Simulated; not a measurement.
# AlCu: a relaxation, part 2 of 3

Aim: relax the cell and atoms of AlCu.

DFT PBEsol, scalar-relativistic, plane waves, PAW. The steps go on from the part before.

### 3 Coarse relaxation

Input file input.yaml:

```yaml
crystal:
  lattice:
    - [6.0326693261, -2.0525, 0.0]
    - [6.0326693261, 2.0525, 0.0]
    - [-3.9605040429, 0.0, 5.6660371475]
  atoms:
    - { symbol: Al, position: [0.5, 0.5, 0.5] }
    - { symbol: Al, position: [0.155, 0.155, 0.853] }
    - { symbol: Al, position: [0.845, 0.845, 0.147] }
    - { symbol: Al, position: [0.382, 0.382, 0.777] }
    - { symbol: Al, position: [0.618, 0.618, 0.223] }
    - { symbol: Cu, position: [0.0, 0.0, 0.0] }
    - { symbol: Cu, position: [0.256, 0.256, 0.272] }
    - { symbol: Cu, position: [0.744, 0.744, 0.728] }
    - { symbol: Cu, position: [0.109, 0.109, 0.446] }
    - { symbol: Cu, position: [0.891, 0.891, 0.554] }
basis:
  ecutwfc: 420
kpoints:
  mp_grid: { grid: [6, 6, 6] }
hamiltonian:
  xc: pbesol
scf:
  occupations: { method: gaussian, width: 0.1 }
output:
  forces: true
  stress: true
  eigenvalues: true
relax:
  adjacent_minimum: "off"
  f_tol: 0.05
  max_steps: 80
  cell: { stress_tol: 0.5 }
```

Run with:

```console
$ dft run input.yaml --threads 2 --pin off --max-ram 5120MiB --backend cpu --events-out ev --progress --plain --runs-dir out
```

The log of the run:

```text
Warning: RAYON_NUM_THREADS=2 ignored (pool sized by the plan → 2); use --threads N
Engine: dft, x86_64-unknown-linux-gnu
Pseudopotentials: kind: paw
Pseudopotential: Al, paw, valence charge 3, recommended cutoff 420 eV (normal), Al.paw
Pseudopotential: Cu, paw, valence charge 19, recommended cutoff 420 eV (normal), Cu.paw
Functional definition: PBEsol
  exchange = pbesol_x
  correlation = pbesol_c
Crystal: 10 atoms, lattice volume = 140.314 Å³
Basis set: ecut = 420 eV, 2765 PW (Γ), exchange–correlation on 90×90×96 points (8 copies of the dense FFT grid, shifted against one another)
Bands: 66, of which v1, the nominal top of the filled ones, is band 55 counted from 1 (54 counted from 0)
Symmetry: 4 space group operations
Space group: C2/m (ITA 12), of the structure as read, at distance tolerance 5.2e-5 Å
k-points: 68 of 216
Non-local potential: Al, projectors of the file, l = 0: 2, l = 1: 2, l = 2: 1
Non-local potential: Cu, projectors of the file, l = 0: 3, l = 1: 2, l = 2: 3, l = 3: 1
PAW form: soft (Blöchl's): semilocal exchange-correlation on the pseudo side does not see the compensation charge
PAW frozen core: Al, regenerated for the run's functional, and the local potential with it (the file was generated under x = pbe(κ = 0.804, μ = 0.2195149727645171), c = pbe(β = 0.06672455060314922))
PAW frozen core: Cu, regenerated for the run's functional, and the local potential with it (the file was generated under x = pbe(κ = 0.804, μ = 0.2195149727645171), c = pbe(β = 0.06672455060314922))
PAW one-centre angular grid: Al, 110 points (default); XC on 64 Gauss nodes
PAW one-centre angular grid: Cu, 590 points (default); XC on 64 Gauss nodes
Initial density: superposition of atomic densities (neutral atoms: chi_scale 0, normalization atom), corrected by the library's trained network
Initial wavefunctions: pseudopotential atomic-orbital guess
Functional: x = pbesol(κ = 0.804, μ = 0.12345679012345678), c = pbesol(β = 0.046)
SCF iter   1: F=—  HF=-35568.808496 eV  |F-HF|=—  |Δ(HF+E_count)|=         —  Δρ=9.97e-3  dr2=7.28e-2  ethr=1.77e-3  ⟨swp⟩=7.0  Hψ=18038  notcnv=0  defer=45
preconditioner: auto → Kerker (q_TF=auto, 2.620 Å⁻¹)  [metal: Δε(μ)=0.035 eV  Ē_g=7.376 eV  σ=0.100 eV  W_gap=0.19  n_scr=46 (ndim 8)  ℏωp=26.2 eV  f_vac=0.000  D(μ)=2.47/eV (n_scr^D=14)]
SCF iter   2: F=—  HF=-35568.792155 eV  |F-HF|=—  |Δ(HF+E_count)|=   1.63e-2  Δρ=1.21e-3  dr2=2.14e-3  ethr=6.62e-5  ⟨swp⟩=2.0  Hψ=7681  notcnv=0  defer=205
SCF iter   3: F=—  HF=-35568.791365 eV  |F-HF|=—  |Δ(HF+E_count)|=   7.90e-4  Δρ=1.19e-3  dr2=1.58e-3  ethr=1.94e-6  ⟨swp⟩=2.1  Hψ=6284  notcnv=0  defer=205
SCF iter   4: F=—  HF=-35568.791016 eV  |F-HF|=—  |Δ(HF+E_count)|=   3.49e-4  Δρ=3.25e-4  dr2=2.06e-4  ethr=1.44e-6  ⟨swp⟩=1.6  Hψ=5245  notcnv=0  defer=205
SCF iter   5: F=—  HF=-35568.790970 eV  |F-HF|=—  |Δ(HF+E_count)|=   4.56e-5  Δρ=1.26e-4  dr2=2.65e-5  ethr=1.88e-7  ⟨swp⟩=2.2  Hψ=6401  notcnv=0  defer=205
SCF iter   6: F=—  HF=-35568.790932 eV  |F-HF|=—  |Δ(HF+E_count)|=   3.89e-5  Δρ=8.00e-5  dr2=6.80e-6  ethr=2.41e-8  ⟨swp⟩=2.0  Hψ=6435  notcnv=0  defer=205
SCF iter   7: F=—  HF=-35568.790931 eV  |F-HF|=—  |Δ(HF+E_count)|=   1.07e-6  Δρ=2.66e-5  dr2=1.33e-6  ethr=6.18e-9  ⟨swp⟩=2.0  Hψ=6228  notcnv=0  defer=205
SCF iter   8: F=—  HF=-35568.790930 eV  |F-HF|=—  |Δ(HF+E_count)|=   1.58e-7  Δρ=6.49e-6  dr2=1.33e-7  ethr=1.21e-9  ⟨swp⟩=2.5  Hψ=6927  notcnv=0  defer=205
SCF iter   9: F=-35568.790930 eV  HF=-35568.790930 eV  |F-HF|=2.73e-8  |Δ(HF+E_count)|=   2.45e-8  Δρ=4.26e-6  dr2=1.97e-8  ethr=9.09e-11  ⟨swp⟩=9.1  Hψ=18148  notcnv=0
SCF 1 converged in 9 iterations: F = -35568.790930 eV  dr2 = 1.97e-8
relax step   1: F+E_penalty+E_count = -35568.79093030 eV  Δ(F+E_penalty+E_count) = +0.000e0 eV  max|allowed force component| = 6.284e-1 eV/Å  Δτ_max = 0.0000 Å  P = -3.512 GPa  Ω = 140.314 Å³  (9 SCF iters, dr2 threshold 1.00e-7 eV, accepted)
Crystal: 10 atoms, lattice volume = 137.093 Å³
Basis set: ecut = 420 eV, 2703 PW (Γ), exchange–correlation on 90×90×96 points (8 copies of the dense FFT grid, shifted against one another)
Initial density: handed on by an earlier stage of this run
Initial wavefunctions: those handed on with the density
iter 1 solved again at ethr=9.58e-5 eV; its pass at ethr=3.10e-3 eV (dr2=1.05e-1 eV) is discarded
SCF iter   1: F=—  HF=-35568.923475 eV  |F-HF|=—  |Δ(HF+E_count)|=         —  Δρ=1.01e-2  dr2=1.07e-1  ethr=9.58e-5  ⟨swp⟩=1.4  Hψ=19614  notcnv=0
preconditioner: auto → Kerker (q_TF=auto, 2.630 Å⁻¹)  [metal: Δε(μ)=0.034 eV  Ē_g=7.509 eV  σ=0.100 eV  W_gap=0.18  n_scr=46 (ndim 8)  ℏωp=26.5 eV  f_vac=0.000  D(μ)=2.31/eV (n_scr^D=10)]
SCF iter   2: F=—  HF=-35568.906602 eV  |F-HF|=—  |Δ(HF+E_count)|=   1.69e-2  Δρ=2.06e-3  dr2=9.20e-3  ethr=9.58e-5  ⟨swp⟩=2.0  Hψ=6729  notcnv=0
SCF iter   3: F=—  HF=-35568.903408 eV  |F-HF|=—  |Δ(HF+E_count)|=   3.19e-3  Δρ=1.65e-3  dr2=5.64e-3  ethr=8.37e-6  ⟨swp⟩=2.0  Hψ=6072  notcnv=0
SCF iter   4: F=—  HF=-35568.902316 eV  |F-HF|=—  |Δ(HF+E_count)|=   1.09e-3  Δρ=4.85e-4  dr2=6.21e-4  ethr=5.13e-6  ⟨swp⟩=2.5  Hψ=6794  notcnv=0
SCF iter   5: F=—  HF=-35568.902219 eV  |F-HF|=—  |Δ(HF+E_count)|=   9.66e-5  Δρ=7.58e-5  dr2=3.09e-5  ethr=5.65e-7  ⟨swp⟩=2.4  Hψ=6587  notcnv=0
SCF iter   6: F=—  HF=-35568.902221 eV  |F-HF|=—  |Δ(HF+E_count)|=   1.97e-6  Δρ=4.04e-5  dr2=3.43e-6  ethr=2.81e-8  ⟨swp⟩=2.0  Hψ=6623  notcnv=0
SCF iter   7: F=—  HF=-35568.902221 eV  |F-HF|=—  |Δ(HF+E_count)|=   1.24e-7  Δρ=5.25e-5  dr2=2.30e-6  ethr=9.09e-10  ⟨swp⟩=6.5  Hψ=19119  notcnv=0
SCF iter   8: F=-35568.902220 eV  HF=-35568.902220 eV  |F-HF|=4.58e-8  |Δ(HF+E_count)|=   6.19e-7  Δρ=7.68e-6  dr2=9.76e-8  ethr=9.09e-10  ⟨swp⟩=2.2  Hψ=16532  notcnv=0
SCF 2 converged in 8 iterations: F = -35568.902220 eV  dr2 = 9.76e-8
relax step   2: F+E_penalty+E_count = -35568.90222032 eV  Δ(F+E_penalty+E_count) = -1.113e-1 eV  max|allowed force component| = 2.488e-1 eV/Å  Δτ_max = 0.0504 Å  P = -0.989 GPa  Ω = 137.093 Å³  energy of the carried Pulay correction = +1.379e-3 eV  (8 SCF iters, dr2 threshold 1.00e-6 eV, accepted)
Crystal: 10 atoms, lattice volume = 135.810 Å³
Basis set: ecut = 420 eV, 2677 PW (Γ), exchange–correlation on 90×90×96 points (8 copies of the dense FFT grid, shifted against one another)
iter 1 solved again at ethr=1.98e-5 eV; its pass at ethr=3.10e-3 eV (dr2=2.18e-2 eV) is discarded
SCF iter   1: F=—  HF=-35568.923722 eV  |F-HF|=—  |Δ(HF+E_count)|=         —  Δρ=4.64e-3  dr2=2.21e-2  ethr=1.98e-5  ⟨swp⟩=1.6  Hψ=19171  notcnv=0
preconditioner: auto → Kerker (q_TF=auto, 2.634 Å⁻¹)  [metal: Δε(μ)=0.023 eV  Ē_g=7.625 eV  σ=0.100 eV  W_gap=0.13  n_scr=46 (ndim 8)  ℏωp=26.7 eV  f_vac=0.000  D(μ)=2.31/eV (n_scr^D=10)]
SCF iter   2: F=—  HF=-35568.919797 eV  |F-HF|=—  |Δ(HF+E_count)|=   3.92e-3  Δρ=1.36e-3  dr2=3.72e-3  ethr=1.98e-5  ⟨swp⟩=2.0  Hψ=5715  notcnv=0
SCF iter   3: F=—  HF=-35568.918787 eV  |F-HF|=—  |Δ(HF+E_count)|=   1.01e-3  Δρ=9.10e-4  dr2=1.82e-3  ethr=3.38e-6  ⟨swp⟩=2.8  Hψ=8015  notcnv=0
SCF iter   4: F=—  HF=-35568.918406 eV  |F-HF|=—  |Δ(HF+E_count)|=   3.81e-4  Δρ=3.14e-4  dr2=2.77e-4  ethr=1.65e-6  ⟨swp⟩=2.0  Hψ=6428  notcnv=0
SCF iter   5: F=—  HF=-35568.918315 eV  |F-HF|=—  |Δ(HF+E_count)|=   9.11e-5  Δρ=4.45e-5  dr2=7.92e-6  ethr=2.51e-7  ⟨swp⟩=2.0  Hψ=5640  notcnv=0
SCF iter   6: F=—  HF=-35568.918317 eV  |F-HF|=—  |Δ(HF+E_count)|=   2.07e-6  Δρ=2.68e-5  dr2=1.33e-6  ethr=7.20e-9  ⟨swp⟩=2.0  Hψ=6660  notcnv=0
SCF iter   7: F=-35568.918315 eV  HF=-35568.918317 eV  |F-HF|=1.51e-6  |Δ(HF+E_count)|=   8.18e-8  Δρ=3.39e-5  dr2=9.73e-7  ethr=9.09e-10  ⟨swp⟩=6.3  Hψ=18313  notcnv=0
SCF 3 converged in 7 iterations: F = -35568.918315 eV  dr2 = 9.73e-7
relax step   3: F+E_penalty+E_count = -35568.91831534 eV  Δ(F+E_penalty+E_count) = -1.610e-2 eV  max|allowed force component| = 2.476e-2 eV/Å  Δτ_max = 0.0361 Å  P = +0.217 GPa  Ω = 135.810 Å³  energy of the carried Pulay correction = +1.938e-3 eV  (7 SCF iters, dr2 threshold 1.00e-6 eV, accepted)
Initial wavefunctions: pseudopotential atomic-orbital guess (no wavefunctions were taken with the density)
iter 1 solved again at ethr=2.40e-7 eV; its pass at ethr=3.10e-3 eV (dr2=2.64e-4 eV) is discarded
SCF iter   1: F=—  HF=-35568.916583 eV  |F-HF|=—  |Δ(HF+E_count)|=         —  Δρ=6.61e-5  dr2=1.46e-6  ethr=2.40e-7  ⟨swp⟩=3.0  Hψ=28098  notcnv=0
preconditioner: auto → Kerker (q_TF=auto, 2.634 Å⁻¹)  [metal: Δε(μ)=0.025 eV  Ē_g=7.651 eV  σ=0.100 eV  W_gap=0.14  n_scr=46 (ndim 8)  ℏωp=26.7 eV  f_vac=0.000  D(μ)=2.29/eV (n_scr^D=10)]
SCF iter   2: F=—  HF=-35568.916544 eV  |F-HF|=—  |Δ(HF+E_count)|=   3.85e-5  Δρ=3.48e-5  dr2=7.53e-7  ethr=1.33e-9  ⟨swp⟩=2.0  Hψ=7941  notcnv=0
SCF iter   3: F=—  HF=-35568.916544 eV  |F-HF|=—  |Δ(HF+E_count)|=   2.28e-8  Δρ=1.57e-5  dr2=1.09e-7  ethr=6.85e-10  ⟨swp⟩=2.1  Hψ=5611  notcnv=0
SCF iter   4: F=—  HF=-35568.916544 eV  |F-HF|=—  |Δ(HF+E_count)|=   9.86e-9  Δρ=6.63e-6  dr2=1.61e-8  ethr=9.93e-11  ⟨swp⟩=2.0  Hψ=5941  notcnv=0
iter 5 did not close the SCF: its close was put off for the readings that it lacked (scf_convergence_deferred on its scf_iter line)
SCF iter   5: F=-35568.916544 eV  HF=-35568.916544 eV  |F-HF|=1.07e-9  |Δ(HF+E_count)|=   2.93e-9  Δρ=1.92e-6  dr2=2.83e-9  ethr=1.46e-11  ⟨swp⟩=1.0  Hψ=4488  notcnv=0
SCF iter   6: F=-35568.916544 eV  HF=-35568.916544 eV  |F-HF|=1.53e-9  |Δ(HF+E_count)|=  1.31e-10  Δρ=9.73e-7  dr2=9.79e-10  ethr=2.57e-12  ⟨swp⟩=2.5  Hψ=13719  notcnv=0
SCF 4 converged in 6 iterations: F = -35568.916544 eV  dr2 = 9.79e-10
relax step   4: F+E_penalty+E_count = -35568.91654404 eV  Δ(F+E_penalty+E_count) = +1.771e-3 eV  max|allowed force component| = 2.480e-2 eV/Å  Δτ_max = 0.0000 Å  P = +0.211 GPa  Ω = 135.810 Å³  stress off target by 3.14e-1 GPa  SCF on the basis re-selected at this cell (its energy is not comparable with the rows above)  (6 SCF iters)
basis re-selected at this cell: Δ(F+E_penalty+E_count) = +1.771e-3 eV, ΔP = -0.005 GPa vs the last step (what re-selecting the basis moved, of the pressure what is left beyond the Pulay correction that the steps carried, after the strain that the cell walked since its last selection, with what the two solves' SCF thresholds leave and, on support functions, any second-order correction that the steps lacked; it is no measure of the basis error at this ecutwfc). This SCF's stress stands 3.14e-1 GPa from its target on what of the cell is left free (relax.cell.stress_tol is 5.00e-1 GPa) and its largest allowed force component is 2.48e-2 eV/Å (relax.f_tol is 5.00e-2 eV/Å): within both
SCF converged after 6 iterations
Free energy (F): -35568.916544 eV
Harris-Foulkes:  -35568.916544 eV  (|F-HF|=1.53e-9)
Internal energy: -35568.905115 eV  (E = F + TS)
E sigma→0 (E₀):  -35568.910830 eV
Entropy (-TS):   -0.011429 eV (-1.143 meV/atom)
Fermi energy:    12.397385 eV
--- Per-component energies (eV) ---
  E_band       = -2204.487788
  E_kinetic    = 1621.805638
  E_local      = -28135.161841  (includes V_loc(G=0)·N_el)
  E_nonlocal   = 1988.808386
  E_hartree    = 12643.603472
  E_xc         = -649.242580
  E_vxc        = -732.219178  (∫ρ·V_xc dr)
  E_paw        = -10388.677974  (= ΣΔE_a)
  E_vpaw       = -2234.925229  (= ΣTr[D̂ρ^β])
  E_aug_tail   = 0.001260  (compensation charges beyond the density's cutoff)
  E_ewald      = -12651.168182
  E_core_change = 1.126706  (= ΣΔE_core)
  E_smearing   = -0.011429  (= −TS)
  E_closure    = -0.000000  (closes the sum)
  Σ components = -35568.916544   (vs F -35568.916544, Δ=0.00e0)
--- Forces (eV/Å), atoms counted from 1 ---
  atom   1  Al     0.00000000    -0.00000000     0.00000000
  atom   2  Al    -0.00207341    -0.00000000     0.01031364
  atom   3  Al     0.00207341     0.00000000    -0.01031364
  atom   4  Al    -0.00620990     0.00000000    -0.00751887
  atom   5  Al     0.00620990    -0.00000000     0.00751887
  atom   6  Cu    -0.00000000     0.00000000    -0.00000000
  atom   7  Cu     0.02114970     0.00000000    -0.00062229
  atom   8  Cu    -0.02114970    -0.00000000     0.00062229
  atom   9  Cu    -0.00887514     0.00000000    -0.02480019
  atom  10  Cu     0.00887514    -0.00000000     0.02480019
  max |Σ_I F_I| component: 3.47e-18 eV/Å
--- Stress (GPa, compression-positive) ---
        0.276684       0.000000      -0.079529
        0.000000       0.212049       0.000000
       -0.079529       0.000000       0.145537
  P = ⅓ Tr σ = 0.2114 GPa (2.114 kbar)
--- Band table (eV; the first three rows and the last of 68) ---
  k-point 0: bands = ["-101.1527", "-101.1526", "-101.0710", "-101.0709", "-101.0087", "-58.6909", "-58.6894", "-58.6624", "-58.6614", "-58.6427", "-58.6422", "-58.6114", "-58.6103", "-58.5867", "-58.5831", "-58.5771", "-58.5556", "-58.5551", "-58.4964", "-58.4777", "1.3152", "5.4715", "5.5559", "5.6879", "5.8740", "6.6212", "6.6865", "7.2527", "7.3347", "7.5009", "7.5721", "7.6839", "7.7071", "7.7726", "7.9252", "8.0834", "8.1486", "8.1600", "8.2608", "8.2805", "8.4617", "8.4727", "8.5956", "8.6582", "8.7564", "8.8111", "9.0226", "9.0845", "9.3867", "9.5947", "9.7130", "10.0725", "11.8248", "12.1473", "13.3287", "13.6485", "13.7355", "14.3911", "14.4862", "14.6670", "15.7366", "16.3286", "18.4776", "18.5405", "18.6922", "18.8047"]
  k-point 1: bands = ["-101.1527", "-101.1526", "-101.0710", "-101.0709", "-101.0087", "-58.6912", "-58.6891", "-58.6624", "-58.6614", "-58.6427", "-58.6421", "-58.6114", "-58.6103", "-58.5868", "-58.5829", "-58.5771", "-58.5558", "-58.5549", "-58.4965", "-58.4777", "1.4440", "4.4989", "5.2913", "5.9472", "6.2781", "6.7058", "6.9493", "7.2855", "7.3717", "7.5283", "7.6744", "7.6788", "7.7126", "7.7300", "7.9490", "7.9688", "8.0288", "8.1359", "8.3165", "8.4428", "8.4721", "8.4786", "8.6551", "8.7652", "8.7769", "8.8480", "8.9930", "9.0461", "9.3359", "9.5999", "9.9055", "10.4934", "11.5138", "12.4287", "12.9458", "13.0841", "13.5878", "14.2796", "14.5629", "15.1709", "16.3186", "16.6558", "17.3208", "17.5560", "17.8426", "18.2762"]
  k-point 2: bands = ["-101.1527", "-101.1526", "-101.0710", "-101.0710", "-101.0087", "-58.6916", "-58.6888", "-58.6625", "-58.6614", "-58.6427", "-58.6421", "-58.6113", "-58.6103", "-58.5869", "-58.5825", "-58.5771", "-58.5561", "-58.5546", "-58.4967", "-58.4776", "1.8171", "3.4639", "5.0684", "5.7265", "6.6546", "6.9405", "7.0922", "7.3785", "7.5232", "7.6331", "7.6760", "7.7001", "7.7002", "7.7596", "7.8239", "7.9402", "8.0387", "8.0814", "8.3668", "8.4424", "8.5114", "8.6330", "8.6989", "8.8074", "8.9276", "8.9313", "8.9801", "8.9931", "9.2498", "9.5769", "10.9730", "11.3063", "11.3521", "11.7584", "12.0174", "13.4212", "13.7450", "14.2385", "14.4604", "15.0479", "15.6530", "16.0889", "16.4187", "17.0131", "17.6766", "18.2702"]
  k-point 67: bands = ["-101.1527", "-101.1526", "-101.0711", "-101.0709", "-101.0087", "-58.6909", "-58.6893", "-58.6624", "-58.6614", "-58.6426", "-58.6422", "-58.6113", "-58.6104", "-58.5875", "-58.5822", "-58.5771", "-58.5569", "-58.5539", "-58.4964", "-58.4777", "2.4575", "2.5442", "5.0983", "5.5358", "6.8955", "7.1500", "7.1665", "7.3376", "7.3580", "7.5484", "7.6560", "7.7454", "7.7950", "7.8221", "7.8385", "8.1151", "8.1563", "8.2305", "8.2516", "8.3642", "8.4554", "8.5650", "8.5856", "8.6226", "8.7199", "8.7394", "9.0584", "9.0964", "9.3228", "10.2793", "10.8155", "11.1670", "12.1278", "12.1927", "12.3461", "13.2819", "13.3978", "13.8238", "13.9444", "14.0181", "15.8022", "15.9343", "16.7937", "17.1922", "18.1118", "18.3925"]
--- Relaxed structure (3 steps of the walk, 3 accepted, 1 SCFs on fresh bases) ---
  F+E_penalty+E_count = -35568.91654404 eV   max|allowed force component| = 2.480e-2 eV/Å   (the final SCF, on the basis selected at the relaxed cell)
  cell:  # Å, volume = 135.8103 Å³
    - [5.974516085543378, -2.0265592526680423, 0.036766481678644575]
    - [5.974516085543378, 2.0265592526680423, 0.03676648167864459]
    - [-3.8877938757094035, 1.838119099424586e-17, 5.584496810400152]
  atoms:
    - { symbol: Al, position: [0.5000000000000001, 0.5000000000000001, 0.5] }
    - { symbol: Al, position: [0.15516618513966726, 0.15516618513966726, 0.8510906168469771] }
    - { symbol: Al, position: [0.8448338148603327, 0.8448338148603327, 0.14890938315302285] }
    - { symbol: Al, position: [0.3774636123868307, 0.3774636123868307, 0.761785793848869] }
    - { symbol: Al, position: [0.6225363876131693, 0.6225363876131693, 0.23821420615113104] }
    - { symbol: Cu, position: [1.2846478578677652e-20, 1.2846478578677727e-20, 7.654042105699025e-21] }
    - { symbol: Cu, position: [0.2583549541162416, 0.2583549541162416, 0.27792002333045] }
    - { symbol: Cu, position: [0.7416450458837585, 0.7416450458837585, 0.7220799766695498] }
    - { symbol: Cu, position: [0.10911804552951215, 0.10911804552951215, 0.44650956368155414] }
    - { symbol: Cu, position: [0.8908819544704878, 0.8908819544704878, 0.553490436318446] }
```

Run time: 53 s. Hardware: 2 threads of Oxide Virtual Turin-like (Zen 5), shared host; peak memory 0.82 GiB.

The steps of the relaxation:

| step | E - E(step 1) (eV/cell) | largest force component (eV/Å) | pressure (GPa) | volume (Å³) |
| --- | --- | --- | --- | --- |
| 1 | 0.0000 | 0.6284 | -3.51 | 140.31 |
| 2 | -0.1113 | 0.2488 | -0.99 | 137.09 |
| 3 | -0.1274 | 0.0248 | 0.22 | 135.81 |
| 4 | -0.1256 | 0.0248 | 0.21 | 135.81 |

Step 1 is the start. Step 4 repeats the geometry before it on a plane-wave basis chosen anew for that cell, so its energy need not be comparable with the rows above.

Lengths and angles in the start's conventional setting:

|  | before | after | change |
| --- | --- | --- | --- |
| a (Å) | 12.065 | 11.949 | -1.0 % |
| b (Å) | 4.105 | 4.053 | -1.3 % |
| c (Å) | 6.913 | 6.805 | -1.6 % |
| β (°) | 124.95 | 124.49 | -0.4 % |
| volume (Å³/atom) | 14.03 | 13.58 | -3.2 % |
| shortest distance (Å) | 2.415 | 2.383 | -1.3 % |
| space group (0.01 Å) | C2/m | C2/m | same |

The run keeps the 4 symmetry operations of the start, so it could not have lowered the symmetry.

(Part 2 of 3 ends here.)
